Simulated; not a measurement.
# MnS (I-4m2): equation of state, part 3 of 4

Aim: the bulk modulus of MnS (I-4m2) from energies at several volumes around the relaxed one, with shape and atoms relaxed at each.

DFT PBE+U (U_eff = 3.9 eV on Mn 3d), scalar-relativistic, plane waves, PAW.

### Step 4. At 0.960 of the relaxed volume

input.yaml

```yaml
crystal:
  lattice:
    - [0.0, 2.8264698416, -2.8264698416]
    - [0.0, 2.8264698416, 2.8264698416]
    - [5.5647946629, 0.0, 0.0]
  atoms:
    - { symbol: Mn, position: [0.0, 0.0, 0.0], spin: 4.75 }
    - { symbol: S, position: [0.0, 0.5, 0.2500000012] }
    - { symbol: Mn, position: [0.5, 0.5, 0.5], spin: -4.75 }
    - { symbol: S, position: [0.5, 1.0, 0.7499999988] }
basis:
  ecutwfc: 300
  ecutrho_ratio: 4
kpoints:
  mp_grid: { grid: [4, 4, 4] }
hamiltonian:
  xc: pbe
  hubbard:
    sites:
      - { species: Mn, l: d, u_eff: 3.9, starting_ns: start.occupation_matrices }
    ns_hold: { iters: 6 }
scf:
  occupations: { method: gaussian, width: 0.05 }
  lower_state_search: "off"
output:
  forces: true
  stress: true
  eigenvalues: true
  populations: true
magnetization:
  spin_polarized: true
relax:
  f_tol: 0.01
  max_steps: 40
  cell: { stress_tol: 0.1, fix: [volume] }
```

start.occupation_matrices holds the open shells' occupation matrices from the neighbouring geometry.

Command:

```sh
dft run input.yaml --threads 1 --pin off --max-ram 2560MiB --backend cpu --events-out ev --progress --plain --runs-dir out
```

Output:

```text
Warning: basis.ecutwfc = 300 eV is below the records' recommended 420 eV, and the density's cutoff is lower with it unless basis.ecutrho_ratio is high enough to keep the records' density cutoff: compare with a run at a higher cutoff
Warning: basis.ecutrho_ratio = 4 (ecutrho = 1200 eV) is below the records' recommended 1680 eV
Warning: RAYON_NUM_THREADS=1 ignored (pool sized by the plan → 1); use --threads N
Mn: projections on atomic orbitals take those of the free atom [Ne] 3s2 3p6 3d5 4s2, of charge +0.00 (hamiltonian.pseudopotentials.projection_atoms); the dataset's partial waves leave at most 9.0e-7 of an orbital's norm unspanned inside its sphere
S: projections on atomic orbitals take those of the free atom [Ne] 3s2 3p4, of charge +0.00 (hamiltonian.pseudopotentials.projection_atoms); the dataset's partial waves leave at most 1.6e-7 of an orbital's norm unspanned inside its sphere
hamiltonian.hubbard.sites[].starting_ns: atoms 0, 2 take their starting occupation matrices from start.occupation_matrices, whose run converged (SHA-256 )
[... 9 set-up lines as earlier in the session ...]
Crystal: 4 atoms, lattice volume = 88.914 Å³
Basis set: ecut = 300 eV, 1055 PW (Γ), exchange–correlation on 48×48×64 points (8 copies of the dense FFT grid, shifted against one another)
Bands: 31, of which v1, the nominal top of the filled ones, is band 21 counted from 1 (20 counted from 0)
[... 2 set-up lines as earlier in the session ...]
Magnetic group: BNS 115.290 (UNI 950), of the structure as read, at distance tolerance 4.5e-5 Å
k-points: 18 of 64 (time reversal used)
[... 6 set-up lines as earlier in the session ...]
Starting moments: Σ|m| = 9.5 μB on 2 of 4 sites
Starting magnetic order: antiferromagnet; a translation exchanges its spin sublattices: spin-degenerate at every k-point
[... 2 set-up lines as earlier in the session ...]
WARN: the translation (0.5, 0.5, 0.5) carries every atom to within crystal.symmetry.tolerance of an atom of its element with the starting moment reversed, but both spin channels are solved: site 1 translated lies 2.40e-9 (fractional; 1.34e-8 Å) from site 3 (counted from 0 in this solve's list of atoms, which can differ from the deck's where the deck declares a space group, asks for a supercell or sets defects), and one channel is solved only where every such distance is under 5.68e-14 (fractional). A two-channel solve makes about twice the Hamiltonian applications of a one-channel solve. Where the deck types every atom, coordinates typed digit for digit as the partner's plus the translation, between 0 and 1 (0.2553 and 0.7553), lie under that distance; relaxed ones, or ones converted from Cartesian, may not. crystal.symmetry.spin_inversion_symmetry: false solves both channels without this notice (see the input reference for what else it changes)
SCF iter   1: F=—  HF=-9602.572804 eV  |F-HF|=—  |Δ(HF+E_count)|=         —  Δρ=4.04e-2 (↑4.04e-2 ↓4.04e-2)  dr2=4.81e0  dr2_m=1.04e-1  M=0.000 μB ∫|m|=9.282 μB  β_m=1.00  ethr=3.10e-3  ⟨swp⟩=5.1  Hψ=4187  notcnv=0  defer=7
preconditioner: auto → Resta (q_TF=auto, 2.408 Å⁻¹)  ε∞=5.5  [insulator: Δε(μ)=2.364 eV  Ē_g=9.499 eV  σ=0.050 eV  W_gap=1.00  n_scr=20 (ndim 8)  ℏωp=20.1 eV  f_vac=0.000  D(μ)=0.00/eV (n_scr^D=0)  ε∞_Penn≈5.5]
spin=Collinear: Resta preconditioning applied to the charge; magnetization (m = ρ↑ − ρ↓) channel mixes plain (no charge-response kernel on spin).
SCF iter   2: F=—  HF=-9602.390108 eV  |F-HF|=—  |Δ(HF+E_count)|=   1.83e-1  Δρ=1.73e-2 (↑1.73e-2 ↓1.73e-2)  dr2=1.01e0  dr2_m=4.15e-2  M=0.000 μB ∫|m|=9.505 μB  β_m=1.00  ethr=3.10e-3  ⟨swp⟩=2.3  Hψ=2126  notcnv=0  defer=126
SCF iter   3: F=—  HF=-9602.240680 eV  |F-HF|=—  |Δ(HF+E_count)|=   1.49e-1  Δρ=7.39e-3 (↑7.39e-3 ↓7.39e-3)  dr2=2.32e-1  dr2_m=4.51e-3  M=0.000 μB ∫|m|=9.595 μB  β_m=1.00  ethr=2.40e-3  ⟨swp⟩=2.8  Hψ=1978  notcnv=0  defer=124
SCF iter   4: F=—  HF=-9602.241084 eV  |F-HF|=—  |Δ(HF+E_count)|=   4.05e-4  Δρ=3.07e-3 (↑3.07e-3 ↓3.07e-3)  dr2=1.97e-2  dr2_m=1.20e-3  M=0.000 μB ∫|m|=9.639 μB  β_m=1.00  ethr=5.53e-4  ⟨swp⟩=2.1  Hψ=1672  notcnv=0  defer=124
SCF iter   5: F=—  HF=-9602.271651 eV  |F-HF|=—  |Δ(HF+E_count)|=   3.06e-2  Δρ=1.39e-3 (↑1.39e-3 ↓1.39e-3)  dr2=4.59e-3  dr2_m=1.03e-4  M=0.000 μB ∫|m|=9.649 μB  β_m=1.00  ethr=4.68e-5  ⟨swp⟩=2.0  Hψ=1802  notcnv=0  defer=124
SCF iter   6: F=—  HF=-9602.282857 eV  |F-HF|=—  |Δ(HF+E_count)|=   1.12e-2  Δρ=6.62e-4 (↑6.61e-4 ↓6.62e-4)  dr2=7.05e-4  dr2_m=1.46e-5  M=0.000 μB ∫|m|=9.651 μB  β_m=1.00  ethr=1.09e-5  ⟨swp⟩=2.0  Hψ=1640  notcnv=0  defer=124
SCF iter   7: F=—  HF=-9602.287675 eV  |F-HF|=—  |Δ(HF+E_count)|=   4.82e-3  Δρ=3.52e-4 (↑3.51e-4 ↓3.52e-4)  dr2=2.11e-4  dr2_m=4.23e-5  M=0.000 μB ∫|m|=9.652 μB  β_m=0.30  ethr=1.68e-6  ⟨swp⟩=2.0  Hψ=1939  notcnv=0  defer=124
Mixer restart at iter 7: flushing history
spin-set hold released at iteration 7 (site moments contracting): the magnetisation degrees of freedom join the quasi-Newton model from the next iteration; the mixer history was flushed
SCF iter   8: F=—  HF=-9602.289668 eV  |F-HF|=—  |Δ(HF+E_count)|=         —  Δρ=2.30e-4 (↑2.30e-4 ↓2.30e-4)  dr2=5.13e-5  dr2_m=2.52e-5  M=0.000 μB ∫|m|=9.650 μB  β_m=0.30  ethr=5.02e-7  ⟨swp⟩=2.0  Hψ=1717  notcnv=0  defer=124
SCF iter   9: F=—  HF=-9602.290734 eV  |F-HF|=—  |Δ(HF+E_count)|=   1.07e-3  Δρ=2.03e-4 (↑2.03e-4 ↓2.03e-4)  dr2=3.62e-5  dr2_m=2.13e-5  M=0.000 μB ∫|m|=9.649 μB  β_m=0.65  ethr=1.22e-7  ⟨swp⟩=2.0  Hψ=1770  notcnv=0  defer=124
SCF iter  10: F=—  HF=-9602.291870 eV  |F-HF|=—  |Δ(HF+E_count)|=   1.14e-3  Δρ=1.34e-4 (↑1.34e-4 ↓1.34e-4)  dr2=1.11e-5  dr2_m=1.02e-5  M=0.000 μB ∫|m|=9.647 μB  β_m=0.65  ethr=8.63e-8  ⟨swp⟩=2.0  Hψ=1748  notcnv=0  defer=124
SCF iter  11: F=—  HF=-9602.291873 eV  |F-HF|=—  |Δ(HF+E_count)|=   2.39e-6  Δρ=3.93e-5 (↑3.93e-5 ↓3.93e-5)  dr2=2.37e-6  dr2_m=8.98e-7  M=0.000 μB ∫|m|=9.646 μB  β_m=0.74  ethr=2.63e-8  ⟨swp⟩=2.0  Hψ=1763  notcnv=0  defer=124
SCF iter  12: F=—  HF=-9602.291876 eV  |F-HF|=—  |Δ(HF+E_count)|=   3.13e-6  Δρ=1.74e-5 (↑1.74e-5 ↓1.74e-5)  dr2=4.70e-7  dr2_m=1.43e-7  M=0.000 μB ∫|m|=9.646 μB  β_m=0.87  ethr=5.63e-9  ⟨swp⟩=2.0  Hψ=1394  notcnv=0  defer=124
SCF iter  13: F=-9602.291877 eV  HF=-9602.291877 eV  |F-HF|=1.17e-7  |Δ(HF+E_count)|=   1.06e-6  Δρ=3.17e-6 (↑3.17e-6 ↓3.17e-6)  dr2=6.23e-8  dr2_m=7.86e-11  M=0.000 μB ∫|m|=9.646 μB  ethr=2.38e-10  ⟨swp⟩=7.2  Hψ=5080  notcnv=0
SCF 1 converged in 13 iterations: F = -9602.291877 eV  dr2 = 6.23e-8
relax step   1: F+E_penalty+E_count = -9602.29187681 eV  Δ(F+E_penalty+E_count) = +0.000e0 eV  max|allowed force component| = 5.246e-8 eV/Å  Δτ_max = 0.0000 Å  P = +2.428 GPa  Ω = 88.914 Å³  fix = [volume]  reactions: volume +2.428 GPa  (13 SCF iters, dr2 threshold 1.00e-7 eV, accepted)
[... 1 set-up line as earlier in the session ...]
Starting moments: Σ|m| = 9.5 μB on 2 of 4 sites; this step starts from the density that it was given
Initial wavefunctions: those handed on with the density
the translation (0.5, 0.5, 0.5) carries every atom to within crystal.symmetry.tolerance of an atom of its element with the starting moment reversed, but both spin channels are solved: site 1 translated lies 8.81e-10 (fractional; 4.89e-9 Å) from site 3 (counted from 0 in this solve's list of atoms, which can differ from the deck's where the deck declares a space group, asks for a supercell or sets defects), and one channel is solved only where every such distance is under 5.68e-14 (fractional). A two-channel solve makes about twice the Hamiltonian applications of a one-channel solve. Where the deck types every atom, coordinates typed digit for digit as the partner's plus the translation, between 0 and 1 (0.2553 and 0.7553), lie under that distance; relaxed ones, or ones converted from Cartesian, may not. crystal.symmetry.spin_inversion_symmetry: false solves both channels without this notice (see the input reference for what else it changes)
iter 1 solved again at ethr=2.35e-8 eV; its pass at ethr=3.10e-3 eV (dr2=9.88e-6 eV) is discarded
SCF iter   1: F=—  HF=-9602.291940 eV  |F-HF|=—  |Δ(HF+E_count)|=         —  Δρ=7.47e-5 (↑7.47e-5 ↓7.47e-5)  dr2=7.18e-6  dr2_m=2.96e-6  M=0.000 μB ∫|m|=9.647 μB  β_m=0.30  ethr=2.35e-8  ⟨swp⟩=3.0  Hψ=5229  notcnv=0
preconditioner: auto → Resta (q_TF=auto, 2.408 Å⁻¹)  ε∞=5.3  [insulator: Δε(μ)=2.789 eV  Ē_g=9.698 eV  σ=0.050 eV  W_gap=1.00  n_scr=20 (ndim 8)  ℏωp=20.1 eV  f_vac=0.039  D(μ)=0.00/eV (n_scr^D=0)  ε∞_Penn≈5.3]
spin=Collinear: Resta preconditioning applied to the charge; magnetization (m = ρ↑ − ρ↓) channel mixes plain (no charge-response kernel on spin).
SCF iter   2: F=—  HF=-9602.291947 eV  |F-HF|=—  |Δ(HF+E_count)|=   6.22e-6  Δρ=5.63e-5 (↑5.63e-5 ↓5.63e-5)  dr2=4.69e-6  dr2_m=1.59e-6  M=0.000 μB ∫|m|=9.647 μB  β_m=0.65  ethr=1.71e-8  ⟨swp⟩=1.0  Hψ=1116  notcnv=0
SCF iter   3: F=—  HF=-9602.291955 eV  |F-HF|=—  |Δ(HF+E_count)|=   8.76e-6  Δρ=7.13e-6 (↑7.13e-6 ↓7.13e-6)  dr2=9.39e-8  dr2_m=2.04e-8  M=0.000 μB ∫|m|=9.646 μB  β_m=0.82  ethr=1.12e-8  ⟨swp⟩=2.0  Hψ=1584  notcnv=0
SCF iter   4: F=—  HF=-9602.291956 eV  |F-HF|=—  |Δ(HF+E_count)|=   1.48e-7  Δρ=1.60e-6 (↑1.60e-6 ↓1.58e-6)  dr2=6.51e-9  dr2_m=4.23e-10  M=0.000 μB ∫|m|=9.646 μB  β_m=0.88  ethr=2.23e-10  ⟨swp⟩=2.0  Hψ=1572  notcnv=0
SCF iter   5: F=—  HF=-9602.291956 eV  |F-HF|=—  |Δ(HF+E_count)|=   7.97e-9  Δρ=1.20e-6 (↑1.20e-6 ↓1.17e-6)  dr2=2.73e-9  dr2_m=2.11e-10  M=0.000 μB ∫|m|=9.646 μB  β_m=0.71  ethr=1.55e-11  ⟨swp⟩=2.0  Hψ=1800  notcnv=0
SCF iter   6: F=—  HF=-9602.291956 eV  |F-HF|=—  |Δ(HF+E_count)|=  5.95e-10  Δρ=2.39e-7 (↑2.39e-7 ↓2.38e-7)  dr2=7.29e-11  dr2_m=1.95e-11  M=0.000 μB ∫|m|=9.646 μB  β_m=0.85  ethr=6.51e-12  ⟨swp⟩=2.0  Hψ=1784  notcnv=0
SCF iter   7: F=—  HF=-9602.291956 eV  |F-HF|=—  |Δ(HF+E_count)|=  2.93e-10  Δρ=2.19e-8 (↑2.19e-8 ↓2.14e-8)  dr2=1.32e-12  dr2_m=6.86e-14  M=0.000 μB ∫|m|=9.646 μB  β_m=0.85  ethr=1.00e-12  ⟨swp⟩=1.0  Hψ=2751  notcnv=0
Mixer restart at iter 7: flushing history
SCF iter   8: F=—  HF=-9602.291956 eV  |F-HF|=—  |Δ(HF+E_count)|=         —  Δρ=6.39e-8 (↑6.37e-8 ↓6.39e-8)  dr2=8.19e-12  dr2_m=8.65e-13  M=0.000 μB ∫|m|=9.646 μB  β_m=0.85  ethr=1.00e-12  ⟨swp⟩=1.0  Hψ=1116  notcnv=0
SCF iter   9: F=—  HF=-9602.291956 eV  |F-HF|=—  |Δ(HF+E_count)|=   6.34e-7  Δρ=1.55e-6 (↑1.55e-6 ↓1.55e-6)  dr2=1.23e-9  dr2_m=1.06e-9  M=0.000 μB ∫|m|=9.646 μB  β_m=0.93  ethr=1.00e-12  ⟨swp⟩=3.0  Hψ=2326  notcnv=0
SCF iter  10: F=-9602.291956 eV  HF=-9602.291956 eV  |F-HF|=2.04e-10  |Δ(HF+E_count)|=   3.84e-8  Δρ=3.56e-7 (↑3.56e-7 ↓3.55e-7)  dr2=1.01e-10  dr2_m=5.86e-11  M=0.000 μB ∫|m|=9.646 μB  ethr=1.00e-12  ⟨swp⟩=3.0  Hψ=2674  notcnv=0
SCF 2 converged in 10 iterations: F = -9602.291956 eV  dr2 = 1.01e-10
relax step   2: F+E_penalty+E_count = -9602.29195621 eV  Δ(F+E_penalty+E_count) = -7.940e-5 eV  max|allowed force component| = 2.286e-8 eV/Å  Δτ_max = 0.0000 Å  P = +2.421 GPa  Ω = 88.914 Å³  energy of the carried Pulay correction = +4.121e-6 eV  fix = [volume]  reactions: volume +2.421 GPa  (10 SCF iters, dr2 threshold 2.92e-8 eV, accepted)
[... 1 set-up line as earlier in the session ...]
the translation (0.5, 0.5, 0.5) carries every atom to within crystal.symmetry.tolerance of an atom of its element with the starting moment reversed, but both spin channels are solved: site 1 translated lies 8.81e-10 (fractional; 4.89e-9 Å) from site 3 (counted from 0 in this solve's list of atoms, which can differ from the deck's where the deck declares a space group, asks for a supercell or sets defects), and one channel is solved only where every such distance is under 5.68e-14 (fractional). A two-channel solve makes about twice the Hamiltonian applications of a one-channel solve. Where the deck types every atom, coordinates typed digit for digit as the partner's plus the translation, between 0 and 1 (0.2553 and 0.7553), lie under that distance; relaxed ones, or ones converted from Cartesian, may not. crystal.symmetry.spin_inversion_symmetry: false solves both channels without this notice (see the input reference for what else it changes)
iter 1 solved again at ethr=1.18e-7 eV; its pass at ethr=3.10e-3 eV (dr2=4.97e-5 eV) is discarded
SCF iter   1: F=—  HF=-9602.292788 eV  |F-HF|=—  |Δ(HF+E_count)|=         —  Δρ=2.78e-5 (↑2.78e-5 ↓2.78e-5)  dr2=5.23e-7  dr2_m=1.50e-7  M=0.000 μB ∫|m|=9.646 μB  β_m=0.30  ethr=1.18e-7  ⟨swp⟩=3.0  Hψ=7135  notcnv=0
spin=Collinear: Resta preconditioning applied to the charge; magnetization (m = ρ↑ − ρ↓) channel mixes plain (no charge-response kernel on spin).
SCF iter   2: F=—  HF=-9602.292789 eV  |F-HF|=—  |Δ(HF+E_count)|=   8.24e-7  Δρ=2.00e-5 (↑2.00e-5 ↓2.00e-5)  dr2=2.78e-7  dr2_m=7.63e-8  M=0.000 μB ∫|m|=9.646 μB  β_m=0.64  ethr=1.25e-9  ⟨swp⟩=1.2  Hψ=1129  notcnv=0
SCF iter   3: F=—  HF=-9602.292790 eV  |F-HF|=—  |Δ(HF+E_count)|=   8.10e-7  Δρ=3.24e-6 (↑3.24e-6 ↓3.22e-6)  dr2=1.84e-8  dr2_m=1.56e-9  M=0.000 μB ∫|m|=9.646 μB  β_m=0.56  ethr=6.61e-10  ⟨swp⟩=2.6  Hψ=1687  notcnv=0
SCF iter   4: F=—  HF=-9602.292790 eV  |F-HF|=—  |Δ(HF+E_count)|=   4.64e-9  Δρ=3.99e-7 (↑3.99e-7 ↓3.94e-7)  dr2=2.23e-10  dr2_m=2.08e-11  M=0.000 μB ∫|m|=9.646 μB  β_m=0.78  ethr=4.38e-11  ⟨swp⟩=2.0  Hψ=1763  notcnv=0
SCF iter   5: F=—  HF=-9602.292790 eV  |F-HF|=—  |Δ(HF+E_count)|=  6.08e-10  Δρ=1.07e-7 (↑1.07e-7 ↓1.06e-7)  dr2=1.23e-11  dr2_m=1.98e-12  M=0.000 μB ∫|m|=9.646 μB  β_m=0.89  ethr=1.00e-12  ⟨swp⟩=2.0  Hψ=1824  notcnv=0
SCF iter   6: F=—  HF=-9602.292790 eV  |F-HF|=—  |Δ(HF+E_count)|=  2.55e-11  Δρ=1.41e-8 (↑1.40e-8 ↓1.41e-8)  dr2=6.70e-13  dr2_m=4.17e-14  M=0.000 μB ∫|m|=9.646 μB  β_m=0.92  ethr=1.00e-12  ⟨swp⟩=1.0  Hψ=1116  notcnv=0
SCF iter   7: F=—  HF=-9602.292790 eV  |F-HF|=—  |Δ(HF+E_count)|=    0.00e0  Δρ=5.30e-9 (↑5.30e-9 ↓5.03e-9)  dr2=8.53e-14  dr2_m=3.40e-15  M=0.000 μB ∫|m|=9.646 μB  β_m=0.92  ethr=1.00e-12  ⟨swp⟩=1.0  Hψ=2376  notcnv=0
Mixer restart at iter 7: flushing history
SCF iter   8: F=—  HF=-9602.292790 eV  |F-HF|=—  |Δ(HF+E_count)|=         —  Δρ=5.57e-9 (↑5.57e-9 ↓5.27e-9)  dr2=8.99e-14  dr2_m=4.09e-15  M=0.000 μB ∫|m|=9.646 μB  β_m=0.92  ethr=1.00e-12  ⟨swp⟩=1.0  Hψ=1116  notcnv=0
SCF iter   9: F=-9602.292790 eV  HF=-9602.292790 eV  |F-HF|=4.00e-11  |Δ(HF+E_count)|=   1.44e-9  Δρ=8.29e-8 (↑8.27e-8 ↓8.29e-8)  dr2=5.25e-12  dr2_m=2.84e-12  M=0.000 μB ∫|m|=9.646 μB  ethr=1.00e-12  ⟨swp⟩=3.0  Hψ=2146  notcnv=0
SCF 3 converged in 9 iterations: F = -9602.292790 eV  dr2 = 5.25e-12
relax step   3: F+E_penalty+E_count = -9602.29278959 eV  Δ(F+E_penalty+E_count) = -8.334e-4 eV  max|allowed force component| = 2.713e-8 eV/Å  Δτ_max = 0.0000 Å  P = +2.421 GPa  Ω = 88.914 Å³  fix = [volume]  reactions: volume +2.421 GPa  stress off target by 7.81e-2 GPa on what of the cell is left free  SCF on the basis re-selected at this cell (its energy is not comparable with the rows above)  (9 SCF iters)
basis re-selected at this cell: Δ(F+E_penalty+E_count) = -8.334e-4 eV, ΔP = +0.000 GPa vs the last step (what re-selecting the basis moved, of the pressure what is left beyond the Pulay correction that the steps carried, after the strain that the cell walked since its last selection, with what the two solves' SCF thresholds leave and, on support functions, any second-order correction that the steps lacked; it is no measure of the basis error at this ecutwfc). This SCF's stress stands 7.81e-2 GPa from its target on what of the cell is left free (relax.cell.stress_tol is 1.00e-1 GPa) and its largest allowed force component is 2.71e-8 eV/Å (relax.f_tol is 1.00e-2 eV/Å): within both
SCF converged after 9 iterations
Magnetization: 0.0000 μB (21.0000 up, 21.0000 down)
Absolute magnetization: 9.6461 μB (∫|ρ↑−ρ↓|, with the PAW one-centre terms)
Spin contamination: 4.9341 ħ² per cell (⟨S²⟩ above its minimum at these occupations)
Per-site moments (μB) at R_I (Å): [(4.293032249793942, 1.0045162703743007), (-9.357326267586245e-11, 1.0045162692235043), (-4.293032245726599, 1.0045162692235041), (-9.357266801225254e-11, 1.0045162692235041)]
Free energy (F): -9602.292790 eV
Harris-Foulkes:  -9602.292790 eV  (|F-HF|=4.00e-11)
Internal energy: -9602.292790 eV  (E = F + TS)
E sigma→0 (E₀):  -9602.292790 eV
Fermi energy:    7.287499 eV
--- Per-component energies (eV) ---
  E_band       = -743.582482
  E_kinetic    = 810.022503
  E_local      = -5614.205807  (includes V_loc(G=0)·N_el)
  E_nonlocal   = 564.973254
  E_hartree    = 2302.551469
  E_xc         = -415.841074
  E_vxc        = -457.983558  (∫ρ·V_xc dr)
  E_hubbard    = 1.267922  (on-site DFT+U / exact-exchange correction)
  E_vhub       = -18.039894  (the Hubbard potential's part of the band-sum identity)
  E_paw        = -3817.091460  (= ΣΔE_a)
  E_vpaw       = -633.451801  (= ΣTr[D̂ρ^β])
  E_aug_tail   = -0.000020  (compensation charges beyond the density's cutoff)
  E_ewald      = -3433.969576
  E_smearing   = -0.000000  (= −TS)
  E_closure    = -0.000000  (closes the sum)
  Σ components = -9602.292790   (vs F -9602.292790, Δ=0.00e0)
--- Specified on-site occupations, and those of the state reported ---
  electrons in the specified blocks: 10.5337 specified, 10.5517 found
  site 0 (l=d) ↓: largest change of an orbital's occupation 0.0038; electrons 0.3005 specified, 0.3122 found; spectral distance 0.0056
  site 2 (l=d) ↑: largest change of an orbital's occupation 0.0038; electrons 0.3005 specified, 0.3122 found; spectral distance 0.0056
  site 2 (l=d) ↓: largest change of an orbital's occupation 0.0009; electrons 4.9664 specified, 4.9636 found; spectral distance 0.0013
  site 0 (l=d) ↑: largest change of an orbital's occupation 0.0009; electrons 4.9664 specified, 4.9636 found; spectral distance 0.0013
--- Forces (eV/Å), atoms counted from 1 ---
  atom   1  Mn     0.00000000     0.00000000     0.00000000
  atom   2  S     -0.00000003    -0.00000000     0.00000000
  atom   3  Mn     0.00000000     0.00000000     0.00000000
  atom   4  S      0.00000003     0.00000000     0.00000000
  max |Σ_I F_I| component: 7.59e-18 eV/Å
--- Stress (GPa, compression-positive) ---
        2.343335       0.000000       0.000000
       -0.000000       2.460543       0.000000
       -0.000000       0.000000       2.460543
  P = ⅓ Tr σ = 2.4215 GPa (24.215 kbar)
--- Band table (eV; the first three rows and the last of 36) ---
  k-point 0 ↑: bands = ["-75.0635", "-70.1974", "-43.7990", "-43.7808", "-43.7808", "-39.0183", "-39.0142", "-39.0142", "-6.2489", "-5.3989", "1.1846", "1.2972", "1.2972", "1.5002", "2.0410", "3.0952", "4.0356", "4.0356", "5.5901", "5.8926", "5.8926", "8.6818", "9.4419", "9.5842", "9.9969", "10.8519", "10.8519", "11.7197", "12.5037", "13.5877", "13.5877"]
  k-point 1 ↑: bands = ["-75.0635", "-70.1974", "-43.7977", "-43.7806", "-43.7806", "-39.0173", "-39.0139", "-39.0139", "-6.1330", "-5.5336", "1.1329", "1.2835", "1.2835", "1.4949", "2.0422", "3.2594", "4.0988", "4.0988", "5.2416", "5.8537", "5.8537", "9.2385", "9.6460", "9.9948", "10.0096", "10.6897", "10.6897", "11.4431", "12.5252", "13.2258", "14.0853"]
  k-point 2 ↑: bands = ["-75.0635", "-70.1974", "-43.7990", "-43.7801", "-43.7801", "-39.0182", "-39.0136", "-39.0136", "-5.8583", "-5.8277", "1.0858", "1.2663", "1.2663", "1.4887", "2.0426", "3.4232", "4.1640", "4.1640", "4.9384", "5.8120", "5.8120", "9.6275", "9.9920", "10.2249", "10.5459", "10.5459", "10.7129", "10.8439", "12.2221", "13.0443", "15.0636"]
  k-point 17 ↓: bands = ["-75.0634", "-70.1973", "-43.7992", "-43.7808", "-43.7808", "-39.0182", "-39.0153", "-39.0153", "-5.4200", "-5.4200", "1.2458", "1.6301", "1.7239", "2.0663", "2.0663", "2.8971", "3.0140", "3.6815", "3.9219", "3.9219", "4.2902", "9.3338", "9.3338", "9.7698", "10.0900", "10.2801", "12.6822", "12.6822", "13.1907", "14.4806", "14.7294"]
Occupation matrices written to <dir>
--- Relaxed structure (2 steps of the walk, 2 accepted, 1 SCFs on fresh bases) ---
  F+E_penalty+E_count = -9602.29278959 eV   max|allowed force component| = 2.713e-8 eV/Å   (the final SCF, on the basis selected at the relaxed cell)
  cell:  # Å, volume = 88.9135 Å³
    - [4.2877695448121564e-36, 2.829150245652423, -2.829150245652423]
    - [4.2877695448121564e-36, 2.829150245652423, 2.829150245652423]
    - [5.554255220994869, 8.441822632435709e-36, 0.0]
  atoms:
    - { symbol: Mn, position: [-1.326682112058343e-36, 2.907055787864519e-36, 0.0] }
    - { symbol: S, position: [0.0, 0.5, 0.2500000004404392] }
    - { symbol: Mn, position: [0.5, 0.5, 0.5] }
    - { symbol: S, position: [0.5, 1.0, 0.7499999995595606] }
--- Löwdin populations: 4 sites ---
  site symbol       q [e]    m [muB]
     0     Mn     13.8697     4.6859
     1      S      6.9853     0.0000
     2     Mn     13.8697    -4.6859
     3      S      6.9853     0.0000
  spilling = 0.006902 (of n_electrons = 42.000000)
```

It took 31 s on 1 thread of Intel Xeon Platinum 8259CL at 2.50GHz (Skylake/Cascade Lake), shared host; peak memory 0.42 GiB.

The steps of the relaxation:

```csv
step,energy from step 1 (meV/atom),largest force component (eV/Å),pressure (GPa),volume (Å³/atom)
1,0.0,0.000,2.43,22.228
2,0.0,0.000,2.42,22.228
3,-0.2,0.000,2.42,22.228
```

Step 1 is the start. Step 3 repeats the geometry before it on a plane-wave basis chosen anew for the final cell, which shifts the energy by -0.2 meV/atom.

This gives: volume 22.228 Å³/atom, pressure 2.42 GPa, gap on the mesh 2.79 eV, moments in the atoms' spheres Mn 4.29, -4.29 μB.

[end of part 3 of 4]
